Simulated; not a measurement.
**FePt3 (Pm-3m): seeking the equilibrium cell**

Aim: the volume at which the pressure of FePt3 (Pm-3m) vanishes.

Computed with an electronic-structure code (DFT r²SCAN, scalar-relativistic, plane waves, PAW, unless a step's input says otherwise).

## 1. The system as given

The structure is cubic, space group Pm-3m (No. 221). The conventional cell has a = 3.864 Å, b = 3.864 Å, c = 3.864 Å, α = 90.00°, β = 90.00°, γ = 90.00°. Fe (site symmetry m-3m) has 12 Pt at 2.73 Å as nearest neighbours. Around Pt (site symmetry 4/mmm) lie 4 Fe at 2.73 Å and 8 Pt at 2.73 Å.

As a file:

```
CELL_PARAMETERS angstrom
3.86400 0.00000 0.00000
0.00000 3.86400 0.00000
0.00000 0.00000 3.86400
ATOMIC_POSITIONS crystal
Fe 0.00000 0.00000 0.00000
Pt 0.00000 0.50000 0.50000
Pt 0.50000 0.00000 0.50000
Pt 0.50000 0.50000 0.00000
```

Starting moments: Fe 2.50 μB.

## 2. First run, at the start cell

The input, input.yaml:

```yaml
crystal:
  lattice:
    - [3.864, 0.0, 0.0]
    - [0.0, 3.864, 0.0]
    - [0.0, 0.0, 3.864]
  atoms:
    - { symbol: Fe, position: [0.0, 0.0, 0.0], spin: 2.5 }
    - { symbol: Pt, position: [0.0, 0.5, 0.5] }
    - { symbol: Pt, position: [0.5, 0.0, 0.5] }
    - { symbol: Pt, position: [0.5, 0.5, 0.0] }
basis:
  ecutwfc: 420
  ecutrho_ratio: 4
kpoints:
  mp_grid: { grid: [6, 6, 6] }
hamiltonian:
  xc: pbe
scf:
  occupations: { method: gaussian, width: 0.05 }
output:
  forces: true
  stress: true
  eigenvalues: true
  populations: true
magnetization:
  spin_polarized: true
```

Launch:

```console
> dft run input.yaml --threads 4 --pin off --max-ram 10240MiB --backend cpu --events-out ev --progress --plain --runs-dir out
```

The program printed:

```text
Warning: RAYON_NUM_THREADS=4 ignored (pool sized by the plan → 4); use --threads N
Engine: dft, x86_64-unknown-linux-gnu
Pseudopotentials: kind: paw
Pseudopotential: Fe, paw, valence charge 16, recommended cutoff 420 eV (normal), Fe.paw
Pseudopotential: Pt, paw, valence charge 18, recommended cutoff 420 eV (normal), Pt.paw
Functional definition: PBE
  parameter kappa = 0.804
  parameter beta = 0.06672455060314922
  exchange = pbe_x(kappa = kappa, mu = beta*pi^2/3)
  correlation = pbe_c(beta = beta)
Crystal: 4 atoms, lattice volume = 57.691 Å³
Basis set: ecut = 420 eV, 1141 PW (Γ), exchange–correlation on 54×54×54 points (8 copies of the dense FFT grid, shifted against one another)
Bands: 44, of which v1, the nominal top of the filled ones, is band 35 counted from 1 (34 counted from 0)
Symmetry: 48 space group operations
Space group: Pm-3m (ITA 221), of the structure as read, at distance tolerance 3.9e-5 Å
Magnetic group: BNS 221.92 (UNI 1594), of the structure as read, at distance tolerance 3.9e-5 Å
k-points: 20 of 216
Non-local potential: Fe, projectors of the file, l = 0: 3, l = 1: 2, l = 2: 3, l = 3: 1
Non-local potential: Pt, projectors of the file, l = 0: 3, l = 1: 2, l = 2: 2, l = 3: 1
PAW form: soft (Blöchl's): semilocal exchange-correlation on the pseudo side does not see the compensation charge
PAW one-centre angular grid: Fe, 590 points (default); XC on 64 Gauss nodes
PAW one-centre angular grid: Pt, 590 points (default); XC on 64 Gauss nodes
Initial density: superposition of atomic densities (chi_scale 0.1, normalization cell)
Starting moments: Σ|m| = 2.5 μB on 1 of 4 sites
Initial wavefunctions: pseudopotential atomic-orbital guess
Functional: x = pbe(κ = 0.804, μ = 0.2195149727645171), c = pbe(β = 0.06672455060314922)
SCF iter   1: F=—  HF=-42050.999156 eV  |F-HF|=—  |Δ(HF+E_count)|=         —  Δρ=7.20e-2 (↑6.46e-2 ↓7.20e-2)  dr2=7.40e0  dr2_m=1.07e0  M=3.721 μB ∫|m|=3.762 μB  β_m=0.30  ethr=3.10e-3  ⟨swp⟩=5.9  Hψ=5776  notcnv=0  defer=6
Mixer restart at iter 1: flushing history
preconditioner: auto → Kerker (q_TF=auto, 2.818 Å⁻¹)  [metal: Δε(μ)=0.020 eV  Ē_g=8.502 eV  σ=0.050 eV  W_gap=0.22  n_scr=26 (ndim 8)  ℏωp=30.1 eV  f_vac=0.000  D(μ)=6.31/eV (n_scr^D=80)]
spin=Collinear: Kerker preconditioning applied to the charge; magnetization (m = ρ↑ − ρ↓) channel mixes plain (no charge-response kernel on spin).
SCF iter   2: F=—  HF=-42050.573492 eV  |F-HF|=—  |Δ(HF+E_count)|=   4.26e-1  Δρ=5.42e-2 (↑4.29e-2 ↓5.42e-2)  dr2=2.80e0  dr2_m=7.12e-1  M=3.854 μB ∫|m|=3.913 μB  β_m=0.60  ethr=3.10e-3  ⟨swp⟩=2.1  Hψ=2436  notcnv=0  defer=120
SCF iter   3: F=—  HF=-42050.230627 eV  |F-HF|=—  |Δ(HF+E_count)|=   3.43e-1  Δρ=1.86e-2 (↑1.86e-2 ↓9.43e-3)  dr2=9.07e-2  dr2_m=8.01e-2  M=4.286 μB ∫|m|=4.384 μB  β_m=0.67  ethr=3.10e-3  ⟨swp⟩=2.0  Hψ=2742  notcnv=0  defer=120
SCF iter   4: F=—  HF=-42050.228879 eV  |F-HF|=—  |Δ(HF+E_count)|=         —  Δρ=1.18e-2 (↑7.72e-3 ↓1.18e-2)  dr2=7.16e-2  dr2_m=2.93e-2  M=4.555 μB ∫|m|=4.671 μB  β_m=0.67  ethr=1.30e-4  ⟨swp⟩=2.6  Hψ=3684  notcnv=0  defer=115
Mixer restart at iter 4: flushing history
SCF iter   5: F=—  HF=-42050.240563 eV  |F-HF|=—  |Δ(HF+E_count)|=   1.17e-2  Δρ=6.30e-3 (↑6.30e-3 ↓3.40e-3)  dr2=2.10e-2  dr2_m=4.80e-3  M=4.535 μB ∫|m|=4.665 μB  β_m=0.62  ethr=1.02e-4  ⟨swp⟩=2.4  Hψ=3331  notcnv=0  defer=115
SCF iter   6: F=—  HF=-42050.231990 eV  |F-HF|=—  |Δ(HF+E_count)|=   8.57e-3  Δρ=3.66e-3 (↑2.06e-3 ↓3.66e-3)  dr2=7.18e-3  dr2_m=2.91e-3  M=4.573 μB ∫|m|=4.707 μB  β_m=0.70  ethr=2.99e-5  ⟨swp⟩=2.1  Hψ=3526  notcnv=0  defer=112
SCF iter   7: F=—  HF=-42050.232547 eV  |F-HF|=—  |Δ(HF+E_count)|=   5.57e-4  Δρ=1.29e-3 (↑8.49e-4 ↓1.29e-3)  dr2=1.05e-3  dr2_m=3.81e-4  M=4.573 μB ∫|m|=4.713 μB  β_m=0.70  ethr=1.03e-5  ⟨swp⟩=2.0  Hψ=2163  notcnv=0  defer=112
SCF iter   8: F=—  HF=-42050.232532 eV  |F-HF|=—  |Δ(HF+E_count)|=   1.57e-5  Δρ=3.03e-4 (↑2.59e-4 ↓3.03e-4)  dr2=1.04e-5  dr2_m=3.61e-5  M=4.575 μB ∫|m|=4.718 μB  β_m=0.85  ethr=1.50e-6  ⟨swp⟩=2.2  Hψ=2590  notcnv=0  defer=112
SCF iter   9: F=—  HF=-42050.232542 eV  |F-HF|=—  |Δ(HF+E_count)|=   9.91e-6  Δρ=4.05e-5 (↑2.59e-5 ↓4.05e-5)  dr2=1.34e-6  dr2_m=2.55e-7  M=4.576 μB ∫|m|=4.721 μB  β_m=0.80  ethr=1.48e-8  ⟨swp⟩=2.1  Hψ=3051  notcnv=0  defer=112
SCF iter  10: F=—  HF=-42050.232542 eV  |F-HF|=—  |Δ(HF+E_count)|=   2.02e-7  Δρ=2.11e-5 (↑1.52e-5 ↓2.11e-5)  dr2=2.88e-7  dr2_m=1.04e-7  M=4.576 μB ∫|m|=4.720 μB  β_m=0.90  ethr=1.91e-9  ⟨swp⟩=1.1  Hψ=1766  notcnv=0  defer=112
SCF iter  11: F=—  HF=-42050.232542 eV  |F-HF|=—  |Δ(HF+E_count)|=   3.44e-8  Δρ=3.02e-6 (↑1.93e-6 ↓3.02e-6)  dr2=9.63e-9  dr2_m=1.19e-9  M=4.576 μB ∫|m|=4.720 μB  β_m=0.95  ethr=4.11e-10  ⟨swp⟩=2.1  Hψ=2151  notcnv=0  defer=112
SCF iter  12: F=-42050.232542 eV  HF=-42050.232542 eV  |F-HF|=3.35e-10  |Δ(HF+E_count)|=   2.05e-9  Δρ=4.71e-7 (↑4.71e-7 ↓4.26e-7)  dr2=5.34e-10  dr2_m=5.85e-12  M=4.576 μB ∫|m|=4.720 μB  ethr=1.38e-11  ⟨swp⟩=7.1  Hψ=6057  notcnv=0
SCF 1 converged in 12 iterations: F = -42050.232542 eV  dr2 = 5.34e-10
SCF converged after 12 iterations
Magnetization: 4.5760 μB (37.2880 up, 32.7120 down)
Absolute magnetization: 4.7206 μB (∫|ρ↑−ρ↓|, with the PAW one-centre terms)
Spin contamination: 0.0810 ħ² per cell (⟨S²⟩ above its minimum at these occupations)
Per-site moments (μB) at R_I (Å): [(3.3162659163844714, 1.127057498533238), (0.43177477933935654, 1.127057498533238), (0.43177477933935676, 1.127057498533238), (0.43177477933935665, 1.127057498533238)]
Free energy (F): -42050.232542 eV
Harris-Foulkes:  -42050.232542 eV  (|F-HF|=3.35e-10)
Internal energy: -42050.227594 eV  (E = F + TS)
E sigma→0 (E₀):  -42050.230068 eV
Entropy (-TS):   -0.004948 eV (-1.237 meV/atom)
Fermi energy:    22.271757 eV
--- Per-component energies (eV) ---
  E_band       = -623.023284
  E_kinetic    = 2260.378752
  E_local      = -6564.597550  (includes V_loc(G=0)·N_el)
  E_nonlocal   = 822.381518
  E_hartree    = 2543.859116
  E_xc         = -903.843495
  E_vxc        = -1061.146166  (∫ρ·V_xc dr)
  E_paw        = -29730.614977  (= ΣΔE_a)
  E_vpaw       = -1167.759010  (= ΣTr[D̂ρ^β])
  E_aug_tail   = 0.001453  (compensation charges beyond the density's cutoff)
  E_ewald      = -10477.792411
  E_smearing   = -0.004948  (= −TS)
  E_closure    = 0.000000  (closes the sum)
  Σ components = -42050.232542   (vs F -42050.232542, Δ=0.00e0)
--- Forces (eV/Å), atoms counted from 1 ---
  atom   1  Fe    -0.00000000     0.00000000     0.00000000
  atom   2  Pt     0.00000000     0.00000000     0.00000000
  atom   3  Pt     0.00000000    -0.00000000     0.00000000
  atom   4  Pt    -0.00000000     0.00000000    -0.00000000
  max |Σ_I F_I| component: 5.38e-29 eV/Å
--- Stress (GPa, compression-positive) ---
        9.747080      -0.000000       0.000000
       -0.000000       9.747080       0.000000
        0.000000       0.000000       9.747080
  P = ⅓ Tr σ = 9.7471 GPa (97.471 kbar)
--- Band table (eV; the first three rows and the last of 40) ---
  k-point 0 ↑: bands = ["-76.4660", "-76.4246", "-76.4246", "-67.4171", "-33.4496", "-33.4496", "-33.4496", "-30.9004", "-30.9004", "-30.9004", "-30.6557", "-30.6557", "-30.6557", "-30.5294", "-30.5294", "-30.5294", "12.0822", "14.8320", "15.4474", "15.4474", "15.6762", "15.6762", "15.6762", "18.3560", "18.3560", "18.3560", "19.7743", "19.7743", "21.2257", "21.2257", "21.2257", "21.4090", "21.4090", "22.2233", "22.7145", "22.7145", "22.7145", "23.8155", "23.8155", "23.8155", "30.6887", "30.6887", "31.9243", "33.0758"]
  k-point 1 ↑: bands = ["-76.4635", "-76.4270", "-76.4246", "-67.4171", "-33.4492", "-33.4492", "-33.4490", "-30.8872", "-30.8872", "-30.8776", "-30.6596", "-30.6596", "-30.6566", "-30.5562", "-30.5396", "-30.5396", "12.4482", "15.0670", "15.5579", "15.7231", "15.8109", "15.8928", "15.8928", "18.1638", "18.5080", "18.5080", "19.6005", "19.8220", "20.4490", "20.4490", "21.0213", "21.2078", "21.3247", "21.7274", "21.7274", "21.9031", "22.3439", "22.7154", "25.4097", "25.4097", "30.4756", "30.5257", "33.1150", "33.1150"]
  k-point 2 ↑: bands = ["-76.4572", "-76.4333", "-76.4245", "-67.4172", "-33.4482", "-33.4482", "-33.4479", "-30.8563", "-30.8563", "-30.8138", "-30.6719", "-30.6719", "-30.6586", "-30.6281", "-30.5603", "-30.5603", "13.4534", "15.5064", "15.8265", "16.1729", "16.4113", "16.5271", "16.5271", "17.6861", "18.9414", "18.9414", "18.9811", "18.9811", "19.1828", "19.9289", "19.9385", "20.3044", "20.7087", "20.7087", "20.8219", "21.1768", "21.4109", "22.7172", "27.6596", "27.6596", "29.6713", "30.1835", "31.9575", "31.9575"]
  k-point 19 ↓: bands = ["-76.1804", "-76.1804", "-76.1804", "-63.6267", "-30.7306", "-30.5543", "-30.5543", "-30.5543", "-30.2518", "-30.2518", "-30.2120", "-30.2120", "-30.2120", "-29.7195", "-29.7195", "-29.7195", "15.3311", "15.3643", "15.3643", "15.3643", "18.3765", "18.3765", "18.3765", "19.2599", "19.2599", "19.2599", "20.0204", "20.0204", "21.5621", "21.5621", "21.5621", "21.7819", "22.5928", "22.5928", "22.5928", "23.1214", "23.1214", "23.1214", "23.3688", "23.3688", "28.0520", "28.0520", "28.0520", "29.8763"]
--- Löwdin populations: 4 sites ---
  site symbol       q [e]    m [muB]
     0     Fe     15.4194     3.2740
     1     Pt     17.9604     0.4590
     2     Pt     17.9604     0.4590
     3     Pt     17.9604     0.4590
  spilling = 0.009991 (of n_electrons = 70.000000)
```

Wall time 7.6 s (4 threads of AMD EPYC (Zen 3), shared host); peak memory 0.46 GiB.

This gives: volume 14.423 Å³/atom, pressure 9.75 GPa, no gap, moments in the atoms' spheres Fe 3.32; Pt 0.43 μB.

## 3. Volume adjusted, run 2

Changes to input.yaml since step 2:

```diff
@@ -2,7 +2,7 @@
   lattice:
-    - [3.864, 0.0, 0.0]
-    - [0.0, 3.864, 0.0]
-    - [0.0, 0.0, 3.864]
+    - [3.9459448208, 0.0, 0.0]
+    - [0.0, 3.9459448208, 0.0]
+    - [0.0, 0.0, 3.9459448208]
   atoms:
-    - { symbol: Fe, position: [0.0, 0.0, 0.0], spin: 2.5 }
+    - { symbol: Fe, position: [0.0, 0.0, 0.0], spin: 3.65 }
     - { symbol: Pt, position: [0.0, 0.5, 0.5] }
```

Launch:

```console
> dft run input.yaml --threads 4 --pin off --max-ram 10240MiB --backend cpu --events-out ev --progress --plain --runs-dir out
```

The program printed:

```text
Warning: RAYON_NUM_THREADS=4 ignored (pool sized by the plan → 4); use --threads N
[... 9 set-up lines as earlier in the session ...]
Crystal: 4 atoms, lattice volume = 61.440 Å³
Basis set: ecut = 420 eV, 1213 PW (Γ), exchange–correlation on 54×54×54 points (8 copies of the dense FFT grid, shifted against one another)
Bands: 45, of which v1, the nominal top of the filled ones, is band 35 counted from 1 (34 counted from 0)
[... 2 set-up lines as earlier in the session ...]
Magnetic group: BNS 221.92 (UNI 1594), of the structure as read, at distance tolerance 3.9e-5 Å
k-points: 20 of 216
[... 6 set-up lines as earlier in the session ...]
Starting moments: Σ|m| = 3.65 μB on 1 of 4 sites
[... 2 set-up lines as earlier in the session ...]
SCF iter   1: F=—  HF=-42051.202194 eV  |F-HF|=—  |Δ(HF+E_count)|=         —  Δρ=6.13e-2 (↑3.82e-2 ↓6.13e-2)  dr2=7.10e0  dr2_m=1.15e-1  M=3.949 μB ∫|m|=3.997 μB  β_m=0.30  ethr=3.10e-3  ⟨swp⟩=6.0  Hψ=5916  notcnv=0  defer=13
Mixer restart at iter 1: flushing history
preconditioner: auto → Kerker (q_TF=auto, 2.788 Å⁻¹)  [metal: Δε(μ)=0.016 eV  Ē_g=8.661 eV  σ=0.050 eV  W_gap=0.18  n_scr=26 (ndim 8)  ℏωp=29.2 eV  f_vac=0.000  D(μ)=6.72/eV (n_scr^D=80)]
spin=Collinear: Kerker preconditioning applied to the charge; magnetization (m = ρ↑ − ρ↓) channel mixes plain (no charge-response kernel on spin).
SCF iter   2: F=—  HF=-42050.620240 eV  |F-HF|=—  |Δ(HF+E_count)|=   5.82e-1  Δρ=3.96e-2 (↑2.20e-2 ↓3.96e-2)  dr2=2.50e0  dr2_m=6.93e-2  M=4.087 μB ∫|m|=4.152 μB  β_m=0.50  ethr=3.10e-3  ⟨swp⟩=2.1  Hψ=2486  notcnv=0  defer=132
SCF iter   3: F=—  HF=-42050.236974 eV  |F-HF|=—  |Δ(HF+E_count)|=   3.83e-1  Δρ=1.12e-2 (↑1.12e-2 ↓1.11e-2)  dr2=5.14e-2  dr2_m=4.74e-2  M=4.445 μB ∫|m|=4.542 μB  β_m=0.59  ethr=3.10e-3  ⟨swp⟩=2.0  Hψ=2768  notcnv=0  defer=128
SCF iter   4: F=—  HF=-42050.273481 eV  |F-HF|=—  |Δ(HF+E_count)|=         —  Δρ=8.68e-3 (↑7.42e-3 ↓8.68e-3)  dr2=1.54e-2  dr2_m=2.96e-2  M=4.646 μB ∫|m|=4.773 μB  β_m=0.59  ethr=7.35e-5  ⟨swp⟩=2.1  Hψ=3431  notcnv=0  defer=125
Mixer restart at iter 4: flushing history
SCF iter   5: F=—  HF=-42050.274994 eV  |F-HF|=—  |Δ(HF+E_count)|=   1.51e-3  Δρ=4.25e-3 (↑4.25e-3 ↓4.12e-3)  dr2=3.93e-3  dr2_m=8.13e-3  M=4.667 μB ∫|m|=4.809 μB  β_m=0.79  ethr=2.20e-5  ⟨swp⟩=2.0  Hψ=3109  notcnv=0  defer=125
SCF iter   6: F=—  HF=-42050.277792 eV  |F-HF|=—  |Δ(HF+E_count)|=   2.80e-3  Δρ=3.25e-3 (↑2.16e-3 ↓3.25e-3)  dr2=1.22e-2  dr2_m=6.02e-4  M=4.711 μB ∫|m|=4.870 μB  β_m=0.63  ethr=5.61e-6  ⟨swp⟩=2.0  Hψ=3358  notcnv=0  defer=125
SCF iter   7: F=—  HF=-42050.276654 eV  |F-HF|=—  |Δ(HF+E_count)|=   1.14e-3  Δρ=4.57e-4 (↑3.07e-4 ↓4.57e-4)  dr2=2.24e-4  dr2_m=4.62e-5  M=4.709 μB ∫|m|=4.872 μB  β_m=0.81  ethr=5.61e-6  ⟨swp⟩=2.0  Hψ=3358  notcnv=0  defer=125
SCF iter   8: F=—  HF=-42050.276669 eV  |F-HF|=—  |Δ(HF+E_count)|=   1.42e-5  Δρ=1.86e-4 (↑7.92e-5 ↓1.86e-4)  dr2=1.15e-5  dr2_m=7.03e-6  M=4.710 μB ∫|m|=4.875 μB  β_m=0.81  ethr=3.19e-7  ⟨swp⟩=2.0  Hψ=2546  notcnv=0  defer=125
SCF iter   9: F=—  HF=-42050.276685 eV  |F-HF|=—  |Δ(HF+E_count)|=   1.61e-5  Δρ=1.48e-4 (↑2.68e-5 ↓1.48e-4)  dr2=1.27e-5  dr2_m=2.81e-6  M=4.709 μB ∫|m|=4.874 μB  β_m=0.90  ethr=1.65e-8  ⟨swp⟩=2.0  Hψ=2483  notcnv=0  defer=125
SCF iter  10: F=—  HF=-42050.276689 eV  |F-HF|=—  |Δ(HF+E_count)|=   4.05e-6  Δρ=1.31e-5 (↑1.31e-5 ↓1.02e-5)  dr2=3.33e-7  dr2_m=4.19e-9  M=4.709 μB ∫|m|=4.874 μB  β_m=0.90  ethr=1.65e-8  ⟨swp⟩=2.2  Hψ=2930  notcnv=0  defer=125
SCF iter  11: F=—  HF=-42050.276689 eV  |F-HF|=—  |Δ(HF+E_count)|=   3.36e-8  Δρ=9.91e-6 (↑3.82e-6 ↓9.91e-6)  dr2=1.03e-7  dr2_m=8.06e-9  M=4.709 μB ∫|m|=4.875 μB  β_m=0.95  ethr=4.76e-10  ⟨swp⟩=2.1  Hψ=2860  notcnv=0  defer=125
SCF iter  12: F=—  HF=-42050.276689 eV  |F-HF|=—  |Δ(HF+E_count)|=   6.77e-9  Δρ=1.20e-6 (↑1.20e-6 ↓1.09e-6)  dr2=3.03e-9  dr2_m=1.19e-10  M=4.709 μB ∫|m|=4.875 μB  β_m=0.97  ethr=1.47e-10  ⟨swp⟩=1.8  Hψ=2077  notcnv=0  defer=125
SCF iter  13: F=-42050.276689 eV  HF=-42050.276689 eV  |F-HF|=1.12e-8  |Δ(HF+E_count)|=  4.00e-10  Δρ=3.34e-6 (↑6.67e-7 ↓3.34e-6)  dr2=1.21e-8  dr2_m=1.17e-9  M=4.709 μB ∫|m|=4.875 μB  ethr=4.33e-12  ⟨swp⟩=6.4  Hψ=6052  notcnv=0
SCF 1 converged in 13 iterations: F = -42050.276689 eV  dr2 = 1.21e-8
SCF converged after 13 iterations
Magnetization: 4.7094 μB (37.3547 up, 32.6453 down)
Absolute magnetization: 4.8749 μB (∫|ρ↑−ρ↓|, with the PAW one-centre terms)
Spin contamination: 0.0880 ħ² per cell (⟨S²⟩ above its minimum at these occupations)
Per-site moments (μB) at R_I (Å): [(3.3989990536381196, 1.1509592906524415), (0.45384313479727406, 1.1509592906524415), (0.4538431347972746, 1.1509592906524415), (0.45384313479727373, 1.1509592906524415)]
Free energy (F): -42050.276689 eV
Harris-Foulkes:  -42050.276689 eV  (|F-HF|=1.12e-8)
Internal energy: -42050.272684 eV  (E = F + TS)
E sigma→0 (E₀):  -42050.274687 eV
Entropy (-TS):   -0.004005 eV (-1.001 meV/atom)
Fermi energy:    20.520160 eV
--- Per-component energies (eV) ---
  E_band       = -729.746977
  E_kinetic    = 2251.681527
  E_local      = -6887.494128  (includes V_loc(G=0)·N_el)
  E_nonlocal   = 823.106031
  E_hartree    = 2653.294129
  E_xc         = -900.395965
  E_vxc        = -1056.451441  (∫ρ·V_xc dr)
  E_paw        = -29730.264007  (= ΣΔE_a)
  E_vpaw       = -1167.176312  (= ΣTr[D̂ρ^β])
  E_aug_tail   = 0.001459  (compensation charges beyond the density's cutoff)
  E_ewald      = -10260.201730
  E_smearing   = -0.004005  (= −TS)
  E_closure    = 0.000000  (closes the sum)
  Σ components = -42050.276689   (vs F -42050.276689, Δ=0.00e0)
--- Forces (eV/Å), atoms counted from 1 ---
  atom   1  Fe    -0.00000000    -0.00000000     0.00000000
  atom   2  Pt     0.00000000     0.00000000     0.00000000
  atom   3  Pt     0.00000000    -0.00000000     0.00000000
  atom   4  Pt     0.00000000     0.00000000     0.00000000
  max |Σ_I F_I| component: 8.81e-29 eV/Å
--- Stress (GPa, compression-positive) ---
       -5.051705       0.000000       0.000000
        0.000000      -5.051705       0.000000
        0.000000       0.000000      -5.051705
  P = ⅓ Tr σ = -5.0517 GPa (-50.517 kbar)
--- Band table (eV; the first three rows and the last of 40) ---
  k-point 0 ↑: bands = ["-77.9952", "-77.9650", "-77.9650", "-69.2631", "-35.2851", "-35.2851", "-35.2851", "-32.3821", "-32.3821", "-32.3821", "-32.1868", "-32.1868", "-32.1868", "-32.0878", "-32.0878", "-32.0878", "10.9473", "13.7414", "14.2213", "14.2213", "14.4688", "14.4688", "14.4688", "16.8074", "16.8074", "16.8074", "18.0084", "18.0084", "19.3883", "19.3883", "19.3883", "19.6700", "19.6700", "20.4244", "20.8661", "20.8661", "20.8661", "22.1288", "22.1288", "22.1288", "28.2864", "28.2864", "29.4214", "31.0847", "31.0847"]
  k-point 1 ↑: bands = ["-77.9934", "-77.9668", "-77.9650", "-69.2631", "-35.2849", "-35.2849", "-35.2849", "-32.3715", "-32.3715", "-32.3637", "-32.1899", "-32.1899", "-32.1875", "-32.1088", "-32.0958", "-32.0958", "11.2923", "13.9545", "14.3235", "14.4696", "14.5941", "14.6639", "14.6639", "16.6399", "16.9434", "16.9434", "17.8510", "18.0505", "18.7386", "18.7386", "19.3251", "19.3671", "19.6049", "19.9762", "19.9762", "20.1408", "20.6718", "20.8669", "23.5496", "23.5496", "28.1528", "28.2083", "30.7567", "31.0594", "31.0594"]
  k-point 2 ↑: bands = ["-77.9888", "-77.9714", "-77.9650", "-69.2631", "-35.2844", "-35.2844", "-35.2843", "-32.3469", "-32.3469", "-32.3127", "-32.1995", "-32.1995", "-32.1889", "-32.1651", "-32.1121", "-32.1121", "12.2475", "14.2773", "14.6298", "14.9356", "15.0815", "15.2377", "15.2377", "16.2119", "17.2608", "17.2608", "17.4641", "17.5133", "17.5133", "18.1683", "18.3413", "18.7185", "19.0291", "19.0291", "19.1793", "19.3300", "19.6957", "20.8684", "25.6652", "25.6652", "27.4726", "27.8682", "29.8354", "29.8354", "30.5914"]
  k-point 19 ↓: bands = ["-77.7074", "-77.7074", "-77.7074", "-65.3885", "-32.1669", "-32.0318", "-32.0318", "-32.0318", "-31.7891", "-31.7891", "-31.7583", "-31.7583", "-31.7583", "-31.4744", "-31.4744", "-31.4744", "14.1490", "14.1923", "14.1923", "14.1923", "17.0058", "17.0058", "17.0058", "17.8070", "17.8070", "17.8070", "18.4892", "18.4892", "19.9952", "19.9952", "19.9952", "20.2423", "20.8127", "20.8127", "20.8127", "21.3078", "21.3078", "21.3078", "21.5380", "21.5380", "25.8331", "25.8331", "25.8331", "27.5600", "35.3142"]
--- Löwdin populations: 4 sites ---
  site symbol       q [e]    m [muB]
     0     Fe     15.3745     3.3549
     1     Pt     17.9789     0.4784
     2     Pt     17.9789     0.4784
     3     Pt     17.9789     0.4784
  spilling = 0.009842 (of n_electrons = 70.000000)
```

It took 8.8 s on 4 threads of AMD EPYC (Zen 3), shared host; peak memory 0.47 GiB.

Result: volume 15.360 Å³/atom, pressure -5.05 GPa, metallic, moments in the atoms' spheres Fe 3.40; Pt 0.45 μB.

(Continued in part 2 of 4.)
